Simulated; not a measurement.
# ScOF: a trial structure relaxed, part 2 of 3

Where does ScOF go from the start given, structure reported for this formula (P2_1/c, No. 14)?

DFT PBE, scalar-relativistic, plane waves, PAW. The steps go on from the part before.

## Step 3: A loose first relaxation

Contents of input.yaml:

```yaml
crystal:
  lattice:
    - [5.167, 0.0, 0.0]
    - [0.0, 5.147, 0.0]
    - [-0.88423, 0.0, 5.17297]
  atoms:
    - { symbol: Sc, position: [0.30785, 0.02654, 0.21255] }
    - { symbol: Sc, position: [0.69215, 0.52654, 0.28745] }
    - { symbol: Sc, position: [0.69215, 0.97346, 0.78745] }
    - { symbol: Sc, position: [0.30785, 0.47346, 0.71255] }
    - { symbol: O, position: [0.05622, 0.32448, 0.34253] }
    - { symbol: O, position: [0.94378, 0.82448, 0.15747] }
    - { symbol: O, position: [0.94378, 0.67552, 0.65747] }
    - { symbol: O, position: [0.05622, 0.17552, 0.84253] }
    - { symbol: F, position: [0.45597, 0.7531, 0.48786] }
    - { symbol: F, position: [0.54403, 0.2531, 0.01214] }
    - { symbol: F, position: [0.54403, 0.2469, 0.51214] }
    - { symbol: F, position: [0.45597, 0.7469, 0.98786] }
basis:
  ecutwfc: 420
kpoints:
  mp_grid: { grid: [4, 4, 4] }
hamiltonian:
  xc: pbe
scf:
  occupations: { method: gaussian, width: 0.1 }
  lower_state_search: "off"
output:
  forces: true
  stress: true
  eigenvalues: true
relax:
  adjacent_minimum: "off"
  f_tol: 0.04
  max_steps: 70
  cell: { stress_tol: 0.4 }
```

The run is started by

```bash
$ dft run input.yaml --threads 1 --pin off --max-ram 2560MiB --backend cpu --events-out ev --progress --plain --runs-dir out
```

What it wrote:

```text
Warning: RAYON_NUM_THREADS=1 ignored (pool sized by the plan → 1); use --threads N
[... 10 set-up lines as earlier in the session ...]
Crystal: 12 atoms, lattice volume = 137.573 Å³
Basis set: ecut = 420 eV, 2697 PW (Γ), exchange–correlation on 72×72×72 points (8 copies of the dense FFT grid, shifted against one another)
Bands: 60, of which v1, the nominal top of the filled ones, is band 48 counted from 1 (47 counted from 0)
[... 2 set-up lines as earlier in the session ...]
k-points: 30 of 64
[... 10 set-up lines as earlier in the session ...]
SCF iter   1: F=—  HF=-14061.543649 eV  |F-HF|=—  |Δ(HF+E_count)|=         —  Δρ=2.77e-3  dr2=2.78e-3  ethr=1.77e-3  ⟨swp⟩=4.3  Hψ=6788  notcnv=0
preconditioner: auto → Resta (q_TF=auto, 2.569 Å⁻¹)  ε∞=3.9  [insulator: Δε(μ)=1.089 eV  Ē_g=17.494 eV  σ=0.100 eV  W_gap=1.00  n_scr=36 (ndim 8)  ℏωp=29.7 eV  f_vac=0.041  D(μ)=0.00/eV (n_scr^D=0)  ε∞_Penn≈3.9]
SCF iter   2: F=—  HF=-14061.546097 eV  |F-HF|=—  |Δ(HF+E_count)|=   2.45e-3  Δρ=1.45e-3  dr2=9.44e-4  ethr=2.90e-6  ⟨swp⟩=2.0  Hψ=2430  notcnv=0
SCF iter   3: F=—  HF=-14061.547988 eV  |F-HF|=—  |Δ(HF+E_count)|=   1.89e-3  Δρ=1.12e-3  dr2=1.91e-3  ethr=9.84e-7  ⟨swp⟩=2.0  Hψ=2450  notcnv=0
SCF iter   4: F=—  HF=-14061.547752 eV  |F-HF|=—  |Δ(HF+E_count)|=   2.36e-4  Δρ=1.46e-4  dr2=1.86e-5  ethr=9.84e-7  ⟨swp⟩=2.0  Hψ=2450  notcnv=0
SCF iter   5: F=—  HF=-14061.547747 eV  |F-HF|=—  |Δ(HF+E_count)|=   4.83e-6  Δρ=4.64e-5  dr2=3.27e-6  ethr=1.94e-8  ⟨swp⟩=2.4  Hψ=2745  notcnv=0
SCF iter   6: F=—  HF=-14061.547748 eV  |F-HF|=—  |Δ(HF+E_count)|=   1.28e-6  Δρ=2.34e-5  dr2=4.68e-7  ethr=3.41e-9  ⟨swp⟩=2.0  Hψ=2414  notcnv=0
SCF iter   7: F=-14061.547748 eV  HF=-14061.547748 eV  |F-HF|=2.63e-8  |Δ(HF+E_count)|=   6.45e-8  Δρ=8.07e-6  dr2=6.56e-8  ethr=1.04e-10  ⟨swp⟩=9.8  Hψ=7200  notcnv=0
SCF 1 converged in 7 iterations: F = -14061.547748 eV  dr2 = 6.56e-8
relax step   1: F+E_penalty+E_count = -14061.54774828 eV  Δ(F+E_penalty+E_count) = +0.000e0 eV  max|allowed force component| = 8.525e0 eV/Å  Δτ_max = 0.0000 Å  P = +4.457 GPa  Ω = 137.573 Å³  (7 SCF iters, dr2 threshold 1.00e-7 eV, accepted)
Crystal: 12 atoms, lattice volume = 137.428 Å³
Basis set: ecut = 420 eV, 2687 PW (Γ), exchange–correlation on 72×72×72 points (8 copies of the dense FFT grid, shifted against one another)
Initial density: handed on by an earlier stage of this run
Initial wavefunctions: those handed on with the density
iter 1 solved again at ethr=2.08e-3 eV; its pass at ethr=3.10e-3 eV (dr2=2.00e0 eV) is discarded
SCF iter   1: F=—  HF=-14067.797931 eV  |F-HF|=—  |Δ(HF+E_count)|=         —  Δρ=3.92e-2  dr2=2.00e0  ethr=2.08e-3  ⟨swp⟩=1.0  Hψ=10460  notcnv=0
preconditioner: auto → Resta (q_TF=auto, 2.570 Å⁻¹)  ε∞=3.8  [insulator: Δε(μ)=3.582 eV  Ē_g=17.710 eV  σ=0.100 eV  W_gap=1.00  n_scr=34 (ndim 8)  ℏωp=29.7 eV  f_vac=0.047  D(μ)=0.00/eV (n_scr^D=0)  ε∞_Penn≈3.8]
SCF iter   2: F=—  HF=-14067.448739 eV  |F-HF|=—  |Δ(HF+E_count)|=   3.49e-1  Δρ=1.97e-2  dr2=3.31e-1  ethr=2.08e-3  ⟨swp⟩=2.7  Hψ=3032  notcnv=0
SCF iter   3: F=—  HF=-14067.393774 eV  |F-HF|=—  |Δ(HF+E_count)|=   5.50e-2  Δρ=8.19e-3  dr2=6.35e-2  ethr=3.45e-4  ⟨swp⟩=2.0  Hψ=3004  notcnv=0  defer=172
SCF iter   4: F=—  HF=-14067.389644 eV  |F-HF|=—  |Δ(HF+E_count)|=   4.13e-3  Δρ=2.65e-3  dr2=6.46e-3  ethr=6.62e-5  ⟨swp⟩=2.8  Hψ=2891  notcnv=0  defer=172
SCF iter   5: F=—  HF=-14067.390049 eV  |F-HF|=—  |Δ(HF+E_count)|=   4.05e-4  Δρ=5.99e-4  dr2=4.05e-4  ethr=6.73e-6  ⟨swp⟩=2.5  Hψ=3075  notcnv=0  defer=172
SCF iter   6: F=—  HF=-14067.390218 eV  |F-HF|=—  |Δ(HF+E_count)|=   1.69e-4  Δρ=2.05e-4  dr2=5.35e-5  ethr=4.22e-7  ⟨swp⟩=2.0  Hψ=2473  notcnv=0  defer=172
SCF iter   7: F=—  HF=-14067.390282 eV  |F-HF|=—  |Δ(HF+E_count)|=   6.41e-5  Δρ=3.52e-5  dr2=2.41e-6  ethr=5.57e-8  ⟨swp⟩=2.0  Hψ=2470  notcnv=0  defer=172
SCF iter   8: F=-14067.390286 eV  HF=-14067.390286 eV  |F-HF|=9.88e-8  |Δ(HF+E_count)|=   3.54e-6  Δρ=8.42e-6  dr2=1.29e-7  ethr=1.25e-9  ⟨swp⟩=10.5  Hψ=7836  notcnv=0
SCF 2 converged in 8 iterations: F = -14067.390286 eV  dr2 = 1.29e-7
relax step   2: F+E_penalty+E_count = -14067.39028606 eV  Δ(F+E_penalty+E_count) = -5.843e0 eV  max|allowed force component| = 3.545e0 eV/Å  Δτ_max = 0.1951 Å  P = +4.776 GPa  Ω = 137.428 Å³  energy of the carried Pulay correction = +6.222e-4 eV  (8 SCF iters, dr2 threshold 1.20e-6 eV, accepted)
Crystal: 12 atoms, lattice volume = 139.575 Å³
Basis set: ecut = 420 eV, 2747 PW (Γ), exchange–correlation on 72×72×72 points (8 copies of the dense FFT grid, shifted against one another)
iter 1 solved again at ethr=1.04e-3 eV; its pass at ethr=3.10e-3 eV (dr2=1.00e0 eV) is discarded
SCF iter   1: F=—  HF=-14068.880493 eV  |F-HF|=—  |Δ(HF+E_count)|=         —  Δρ=3.19e-2  dr2=1.01e0  ethr=1.04e-3  ⟨swp⟩=1.0  Hψ=9733  notcnv=0
preconditioner: auto → Resta (q_TF=auto, 2.563 Å⁻¹)  ε∞=3.8  [insulator: Δε(μ)=4.677 eV  Ē_g=17.663 eV  σ=0.100 eV  W_gap=1.00  n_scr=36 (ndim 8)  ℏωp=29.5 eV  f_vac=0.060  D(μ)=0.00/eV (n_scr^D=0)  ε∞_Penn≈3.8]
SCF iter   2: F=—  HF=-14068.693466 eV  |F-HF|=—  |Δ(HF+E_count)|=   1.87e-1  Δρ=1.46e-2  dr2=1.66e-1  ethr=1.04e-3  ⟨swp⟩=2.2  Hψ=3010  notcnv=0
SCF iter   3: F=—  HF=-14068.679313 eV  |F-HF|=—  |Δ(HF+E_count)|=   1.42e-2  Δρ=7.20e-3  dr2=4.57e-2  ethr=1.73e-4  ⟨swp⟩=2.1  Hψ=2703  notcnv=0  defer=215
SCF iter   4: F=—  HF=-14068.681889 eV  |F-HF|=—  |Δ(HF+E_count)|=   2.58e-3  Δρ=1.38e-3  dr2=1.82e-3  ethr=4.76e-5  ⟨swp⟩=2.2  Hψ=2469  notcnv=0  defer=215
SCF iter   5: F=—  HF=-14068.683243 eV  |F-HF|=—  |Δ(HF+E_count)|=   1.35e-3  Δρ=3.65e-4  dr2=1.64e-4  ethr=1.90e-6  ⟨swp⟩=2.2  Hψ=2689  notcnv=0  defer=215
SCF iter   6: F=—  HF=-14068.683495 eV  |F-HF|=—  |Δ(HF+E_count)|=   2.52e-4  Δρ=2.78e-4  dr2=6.89e-5  ethr=1.71e-7  ⟨swp⟩=2.0  Hψ=2547  notcnv=0  defer=215
SCF iter   7: F=—  HF=-14068.683498 eV  |F-HF|=—  |Δ(HF+E_count)|=   3.21e-6  Δρ=5.08e-5  dr2=3.57e-6  ethr=7.18e-8  ⟨swp⟩=2.0  Hψ=2468  notcnv=0  defer=215
SCF iter   8: F=-14068.683501 eV  HF=-14068.683501 eV  |F-HF|=2.20e-7  |Δ(HF+E_count)|=   2.73e-6  Δρ=1.17e-5  dr2=2.11e-7  ethr=1.25e-9  ⟨swp⟩=10.7  Hψ=8034  notcnv=0
SCF 3 converged in 8 iterations: F = -14068.683501 eV  dr2 = 2.11e-7
relax step   3: F+E_penalty+E_count = -14068.68350122 eV  Δ(F+E_penalty+E_count) = -1.293e0 eV  max|allowed force component| = 1.314e0 eV/Å  Δτ_max = 0.1957 Å  P = +10.176 GPa  Ω = 139.575 Å³  energy of the carried Pulay correction = -8.511e-3 eV  (8 SCF iters, dr2 threshold 1.20e-6 eV, accepted)
[... from here on, the SCF cycles and remarks between the steps are left out ...]
relax step   4: F+E_penalty+E_count = -14068.89656734 eV  Δ(F+E_penalty+E_count) = -2.131e-1 eV  max|allowed force component| = 3.309e-1 eV/Å  Δτ_max = 0.0764 Å  P = -2.321 GPa  Ω = 149.327 Å³  energy of the carried Pulay correction = -4.826e-2 eV  (8 SCF iters, dr2 threshold 1.20e-6 eV, accepted)
relax step   5: F+E_penalty+E_count = -14069.09780285 eV  Δ(F+E_penalty+E_count) = -2.012e-1 eV  max|allowed force component| = 2.318e-1 eV/Å  Δτ_max = 0.1256 Å  P = -0.161 GPa  Ω = 148.427 Å³  energy of the carried Pulay correction = -4.471e-2 eV  (8 SCF iters, dr2 threshold 1.20e-6 eV, accepted)
relax step   6: F+E_penalty+E_count = -14069.22390111 eV  Δ(F+E_penalty+E_count) = -1.261e-1 eV  max|allowed force component| = 3.500e-1 eV/Å  Δτ_max = 0.1666 Å  P = +1.289 GPa  Ω = 148.362 Å³  energy of the carried Pulay correction = -4.445e-2 eV  (8 SCF iters, dr2 threshold 1.20e-6 eV, accepted)
relax step   7: F+E_penalty+E_count = -14069.27829465 eV  Δ(F+E_penalty+E_count) = -5.439e-2 eV  max|allowed force component| = 3.562e-1 eV/Å  Δτ_max = 0.1689 Å  P = +0.800 GPa  Ω = 149.925 Å³  energy of the carried Pulay correction = -5.061e-2 eV  (8 SCF iters, dr2 threshold 1.20e-6 eV, accepted)
relax step   8: F+E_penalty+E_count = -14069.46029548 eV  Δ(F+E_penalty+E_count) = -1.820e-1 eV  max|allowed force component| = 9.688e-2 eV/Å  Δτ_max = 0.2000 Å  P = -0.193 GPa  Ω = 150.237 Å³  energy of the carried Pulay correction = -5.183e-2 eV  (8 SCF iters, dr2 threshold 1.20e-6 eV, accepted)
relax step   9: F+E_penalty+E_count = -14069.46903408 eV  Δ(F+E_penalty+E_count) = -8.739e-3 eV  max|allowed force component| = 1.964e-2 eV/Å  Δτ_max = 0.0285 Å  P = +0.355 GPa  Ω = 149.448 Å³  energy of the carried Pulay correction = -4.874e-2 eV  (7 SCF iters, dr2 threshold 1.07e-6 eV, accepted)
relax step  10: F+E_penalty+E_count = -14069.46716104 eV  Δ(F+E_penalty+E_count) = +1.873e-3 eV  max|allowed force component| = 1.328e-2 eV/Å  Δτ_max = 0.0102 Å  P = -0.331 GPa  Ω = 150.035 Å³  energy of the carried Pulay correction = -5.104e-2 eV  (6 SCF iters, dr2 threshold 1.04e-6 eV, accepted)
relax step  11: F+E_penalty+E_count = -14069.46864642 eV  Δ(F+E_penalty+E_count) = -1.485e-3 eV  max|allowed force component| = 5.750e-3 eV/Å  Δτ_max = 0.0044 Å  P = -0.011 GPa  Ω = 149.764 Å³  energy of the carried Pulay correction = -4.998e-2 eV  (5 SCF iters, dr2 threshold 5.71e-7 eV, accepted)
relax step  12: F+E_penalty+E_count = -14069.72874992 eV  Δ(F+E_penalty+E_count) = -2.601e-1 eV  max|allowed force component| = 7.202e-3 eV/Å  Δτ_max = 0.0000 Å  P = +2.247 GPa  Ω = 149.764 Å³  stress off target by 5.31e0 GPa  SCF on the basis re-selected at this cell (its energy is not comparable with the rows above)  (7 SCF iters)
relax step  13: F+E_penalty+E_count = -14069.80165387 eV  Δ(F+E_penalty+E_count) = -7.290e-2 eV  max|allowed force component| = 1.511e-1 eV/Å  Δτ_max = 0.0502 Å  P = +0.643 GPa  Ω = 152.067 Å³  energy of the carried Pulay correction = -9.546e-3 eV  (7 SCF iters, dr2 threshold 1.20e-6 eV, accepted)
relax step  14: F+E_penalty+E_count = -14069.80665286 eV  Δ(F+E_penalty+E_count) = -4.999e-3 eV  max|allowed force component| = 2.175e-1 eV/Å  Δτ_max = 0.0311 Å  P = -0.008 GPa  Ω = 152.487 Å³  energy of the carried Pulay correction = -1.137e-2 eV  (7 SCF iters, dr2 threshold 1.20e-6 eV, accepted)
relax step  15: F+E_penalty+E_count = -14069.81051612 eV  Δ(F+E_penalty+E_count) = -3.863e-3 eV  max|allowed force component| = 2.201e-2 eV/Å  Δτ_max = 0.0127 Å  P = -0.094 GPa  Ω = 152.781 Å³  energy of the carried Pulay correction = -1.271e-2 eV  (6 SCF iters, dr2 threshold 1.20e-6 eV, accepted)
relax step  16: F+E_penalty+E_count = -14069.83268968 eV  Δ(F+E_penalty+E_count) = -2.217e-2 eV  max|allowed force component| = 2.212e-2 eV/Å  Δτ_max = 0.0000 Å  P = +0.029 GPa  Ω = 152.781 Å³  stress off target by 4.68e-1 GPa  SCF on the basis re-selected at this cell (its energy is not comparable with the rows above)  (6 SCF iters)
relax step  17: F+E_penalty+E_count = -14069.83475023 eV  Δ(F+E_penalty+E_count) = -2.061e-3 eV  max|allowed force component| = 5.201e-3 eV/Å  Δτ_max = 0.0096 Å  P = +0.009 GPa  Ω = 152.836 Å³  energy of the carried Pulay correction = -1.588e-4 eV  (6 SCF iters, dr2 threshold 5.48e-7 eV, accepted)
iter 1 solved again at ethr=3.93e-8 eV; its pass at ethr=3.10e-3 eV (dr2=3.78e-5 eV) is discarded
SCF iter   1: F=—  HF=-14069.835092 eV  |F-HF|=—  |Δ(HF+E_count)|=         —  Δρ=5.76e-5  dr2=4.83e-7  ethr=3.93e-8  ⟨swp⟩=4.7  Hψ=11190  notcnv=0
preconditioner: auto → Resta (q_TF=auto, 2.525 Å⁻¹)  ε∞=3.6  [insulator: Δε(μ)=4.638 eV  Ē_g=17.309 eV  σ=0.100 eV  W_gap=1.00  n_scr=38 (ndim 8)  ℏωp=28.2 eV  f_vac=0.060  D(μ)=0.00/eV (n_scr^D=0)  ε∞_Penn≈3.6]
SCF iter   2: F=—  HF=-14069.834885 eV  |F-HF|=—  |Δ(HF+E_count)|=   2.07e-4  Δρ=2.96e-5  dr2=1.30e-7  ethr=5.03e-10  ⟨swp⟩=2.0  Hψ=3114  notcnv=0
SCF iter   3: F=—  HF=-14069.834893 eV  |F-HF|=—  |Δ(HF+E_count)|=   7.71e-6  Δρ=4.41e-6  dr2=1.99e-8  ethr=1.35e-10  ⟨swp⟩=2.0  Hψ=2760  notcnv=0
SCF iter   4: F=-14069.834893 eV  HF=-14069.834893 eV  |F-HF|=1.23e-9  |Δ(HF+E_count)|=   6.71e-9  Δρ=1.31e-6  dr2=1.73e-9  ethr=8.00e-12  ⟨swp⟩=5.9  Hψ=5721  notcnv=0
SCF 18 converged in 4 iterations: F = -14069.834893 eV  dr2 = 1.73e-9
relax step  18: F+E_penalty+E_count = -14069.83489290 eV  Δ(F+E_penalty+E_count) = -1.427e-4 eV  max|allowed force component| = 5.158e-3 eV/Å  Δτ_max = 0.0000 Å  P = +0.012 GPa  Ω = 152.836 Å³  stress off target by 4.85e-2 GPa  SCF on the basis re-selected at this cell (its energy is not comparable with the rows above)  (4 SCF iters)
basis re-selected at this cell: Δ(F+E_penalty+E_count) = -1.427e-4 eV, ΔP = +0.002 GPa vs the last step (what re-selecting the basis moved, of the pressure what is left beyond the Pulay correction that the steps carried, after the strain that the cell walked since its last selection, with what the two solves' SCF thresholds leave and, on support functions, any second-order correction that the steps lacked; it is no measure of the basis error at this ecutwfc). This SCF's stress stands 4.85e-2 GPa from its target on what of the cell is left free (relax.cell.stress_tol is 4.00e-1 GPa) and its largest allowed force component is 5.16e-3 eV/Å (relax.f_tol is 4.00e-2 eV/Å): within both
SCF converged after 4 iterations
Free energy (F): -14069.834893 eV
Harris-Foulkes:  -14069.834893 eV  (|F-HF|=1.23e-9)
Internal energy: -14069.834893 eV  (E = F + TS)
E sigma→0 (E₀):  -14069.834893 eV
Fermi energy:    8.343648 eV
--- Per-component energies (eV) ---
  E_band       = -846.212470
  E_kinetic    = 2581.079766
  E_local      = -7059.169239  (includes V_loc(G=0)·N_el)
  E_nonlocal   = 798.890193
  E_hartree    = 2504.211578
  E_xc         = -1039.936633
  E_vxc        = -1313.007295  (∫ρ·V_xc dr)
  E_paw        = -5250.991303  (= ΣΔE_a)
  E_vpaw       = -862.447574  (= ΣTr[D̂ρ^β])
  E_aug_tail   = 0.018162  (compensation charges beyond the density's cutoff)
  E_ewald      = -6603.937418
  E_smearing   = -0.000000  (= −TS)
  E_closure    = -0.000000  (closes the sum)
  Σ components = -14069.834893   (vs F -14069.834893, Δ=0.00e0)
--- Forces (eV/Å), atoms counted from 1 ---
  atom   1  Sc     0.00223771     0.00008894    -0.00323286
  atom   2  Sc    -0.00223771     0.00008894     0.00323286
  atom   3  Sc    -0.00223771    -0.00008894     0.00323286
  atom   4  Sc     0.00223771    -0.00008894    -0.00323286
  atom   5  O      0.00439917     0.00287239     0.00194093
  atom   6  O     -0.00439917     0.00287239    -0.00194093
  atom   7  O     -0.00439917    -0.00287239    -0.00194093
  atom   8  O      0.00439917    -0.00287239     0.00194093
  atom   9  F      0.00106873    -0.00398160     0.00515809
  atom  10  F     -0.00106873    -0.00398160    -0.00515809
  atom  11  F     -0.00106873     0.00398160    -0.00515809
  atom  12  F      0.00106873     0.00398160     0.00515809
  max |Σ_I F_I| component: 8.67e-19 eV/Å
--- Stress (GPa, compression-positive) ---
       -0.004154       0.000000       0.028305
        0.000000       0.005513       0.000000
        0.028305       0.000000       0.033288
  P = ⅓ Tr σ = 0.0115 GPa (0.115 kbar)
--- Band table (eV; the first three rows and the last of 30) ---
  k-point 0: bands = ["-41.3072", "-41.2823", "-41.2662", "-41.2609", "-20.3508", "-20.2488", "-20.2316", "-20.0767", "-20.0521", "-19.9751", "-19.9620", "-19.9595", "-19.9019", "-19.8968", "-19.8877", "-19.8181", "-15.9278", "-15.7239", "-15.7046", "-15.6802", "-9.5855", "-9.2300", "-9.2226", "-9.2036", "1.2076", "1.6359", "1.6633", "1.7736", "1.8690", "2.1663", "2.2279", "2.3549", "2.4168", "3.1515", "3.1912", "3.2622", "3.6862", "3.7623", "3.8620", "4.0551", "4.4559", "4.5527", "4.7249", "4.8531", "4.9065", "5.5623", "5.7514", "5.9771", "10.7638", "10.8450", "10.9581", "10.9712", "11.1481", "11.2800", "11.4610", "11.5040", "11.7115", "11.8099", "12.0078", "12.1528"]
  k-point 1: bands = ["-41.3042", "-41.2871", "-41.2642", "-41.2610", "-20.3244", "-20.2338", "-20.2033", "-20.0984", "-20.0671", "-19.9958", "-19.9943", "-19.9231", "-19.9212", "-19.8959", "-19.8811", "-19.8332", "-15.8929", "-15.7410", "-15.7114", "-15.6747", "-9.5492", "-9.3254", "-9.1982", "-9.1844", "1.2969", "1.5947", "1.7502", "1.9428", "2.0213", "2.1385", "2.2042", "2.2829", "2.4800", "2.9115", "3.1040", "3.2175", "3.6927", "3.7072", "3.9807", "4.2207", "4.4669", "4.4825", "4.7148", "4.8358", "4.9035", "5.3772", "5.5442", "5.8393", "10.7645", "10.7999", "11.0193", "11.1053", "11.2742", "11.3810", "11.4825", "11.5465", "11.6904", "11.7176", "12.0443", "12.2673"]
  k-point 2: bands = ["-41.2963", "-41.2963", "-41.2619", "-41.2619", "-20.2622", "-20.2622", "-20.1347", "-20.1347", "-20.0664", "-20.0664", "-19.9710", "-19.9710", "-19.8907", "-19.8907", "-19.8660", "-19.8660", "-15.8147", "-15.8147", "-15.6871", "-15.6871", "-9.4506", "-9.4506", "-9.1858", "-9.1858", "1.4787", "1.4787", "1.9562", "1.9562", "2.1148", "2.1148", "2.4257", "2.4257", "2.4556", "2.4556", "3.0610", "3.0610", "3.6442", "3.6442", "4.2554", "4.2554", "4.5417", "4.5417", "4.8072", "4.8072", "4.8678", "4.8678", "5.5754", "5.5754", "10.7807", "10.7807", "11.1447", "11.1447", "11.4361", "11.4361", "11.5307", "11.5307", "11.6594", "11.6594", "12.1275", "12.1275"]
  k-point 29: bands = ["-41.2904", "-41.2904", "-41.2678", "-41.2678", "-20.2974", "-20.2974", "-20.2480", "-20.2480", "-19.9444", "-19.9444", "-19.9166", "-19.9166", "-19.9117", "-19.9117", "-19.8718", "-19.8718", "-15.7605", "-15.7605", "-15.7426", "-15.7426", "-9.3406", "-9.3406", "-9.2932", "-9.2932", "1.4151", "1.4151", "1.9127", "1.9127", "2.0464", "2.0464", "2.3149", "2.3149", "2.6445", "2.6445", "3.1124", "3.1124", "3.8101", "3.8101", "4.1671", "4.1671", "4.4838", "4.4838", "4.8047", "4.8047", "5.0818", "5.0818", "5.5359", "5.5359", "10.8286", "10.8286", "11.0919", "11.0919", "11.2647", "11.2647", "11.5394", "11.5394", "11.7526", "11.7526", "11.8998", "11.8998"]
--- Relaxed structure (15 steps of the walk, 15 accepted, 3 SCFs on fresh bases) ---
  F+E_penalty+E_count = -14069.83489290 eV   max|allowed force component| = 5.158e-3 eV/Å   (the final SCF, on the basis selected at the relaxed cell)
  cell:  # Å, volume = 152.8355 Å³
    - [5.313956566796925, -4.2133052201463945e-32, 0.45110271263326884]
    - [-4.8187063263473175e-32, 4.925580114063958, -9.410074791879264e-33]
    - [-0.4577547930498014, -2.2473150656483013e-33, 5.800281870963168]
  atoms:
    - { symbol: Sc, position: [0.2185431386619003, 0.01689422558869086, 0.16986598118122417] }
    - { symbol: Sc, position: [0.7814568613380994, 0.5168942255886909, 0.33013401881877574] }
    - { symbol: Sc, position: [0.7814568613380994, 0.9831057744113089, 0.8301340188187754] }
    - { symbol: Sc, position: [0.21854313866190028, 0.4831057744113091, 0.6698659811812241] }
    - { symbol: O, position: [0.08058633043413632, 0.27855885459324864, 0.3950772241267129] }
    - { symbol: O, position: [0.919413669565864, 0.7785588545932486, 0.10492277587328705] }
    - { symbol: O, position: [0.9194136695658639, 0.7214411454067513, 0.604922775873287] }
    - { symbol: O, position: [0.08058633043413628, 0.22144114540675136, 0.8950772241267128] }
    - { symbol: F, position: [0.4248710547724561, 0.7276331015480249, 0.38173538842766286] }
    - { symbol: F, position: [0.5751289452275439, 0.22763310154802485, 0.11826461157233714] }
    - { symbol: F, position: [0.5751289452275439, 0.27236689845197515, 0.6182646115723373] }
    - { symbol: F, position: [0.4248710547724561, 0.7723668984519751, 0.8817353884276625] }
```

It took 4.8 min on 1 thread of Arm Neoverse V2, shared host; peak memory 0.52 GiB.

Step by step:

| step | E - E(step 1) (eV/cell) | largest force component (eV/Å) | pressure (GPa) | volume (Å³) |
| --- | --- | --- | --- | --- |
| 1 | 0.0000 | 8.5253 | 4.46 | 137.57 |
| 2 | -5.8425 | 3.5453 | 4.78 | 137.43 |
| 3 | -7.1358 | 1.3138 | 10.18 | 139.58 |
| 4 | -7.3488 | 0.3309 | -2.32 | 149.33 |
| 5 | -7.5501 | 0.2318 | -0.16 | 148.43 |
| 6 | -7.6762 | 0.3500 | 1.29 | 148.36 |
| 7 | -7.7305 | 0.3562 | 0.80 | 149.92 |
| 8 | -7.9125 | 0.0969 | -0.19 | 150.24 |
| 9 | -7.9213 | 0.0196 | 0.35 | 149.45 |
| 10 | -7.9194 | 0.0133 | -0.33 | 150.03 |
| 11 | -7.9209 | 0.0057 | -0.01 | 149.76 |
| 12 | -8.1810 | 0.0072 | 2.25 | 149.76 |
| 13 | -8.2539 | 0.1511 | 0.64 | 152.07 |
| 14 | -8.2589 | 0.2175 | -0.01 | 152.49 |
| 15 | -8.2628 | 0.0220 | -0.09 | 152.78 |
| 16 | -8.2849 | 0.0221 | 0.03 | 152.78 |
| 17 | -8.2870 | 0.0052 | 0.01 | 152.84 |
| 18 | -8.2871 | 0.0052 | 0.01 | 152.84 |

Step 1 is the start. Steps 12, 16, 18 each repeat the geometry before them on a plane-wave basis chosen anew, so the energy can jump there without any move.

|  | before | after | change |
| --- | --- | --- | --- |
| a (Å) | 5.167 | 5.333 | +3.2 % |
| b (Å) | 5.147 | 4.926 | -4.3 % |
| c (Å) | 5.248 | 5.818 | +10.9 % |
| β (°) | 99.70 | 89.66 | -10.1 % |
| volume (Å³/atom) | 11.46 | 12.74 | +11.1 % |
| shortest distance (Å) | 2.069 | 1.977 | -4.5 % |
| space group (0.01 Å) | P2_1/c | P2_1/c | same |

Forces and stress were held to the start's 4 operations: a distortion of lower symmetry was not tested.

(Continued in part 3 of 3.)
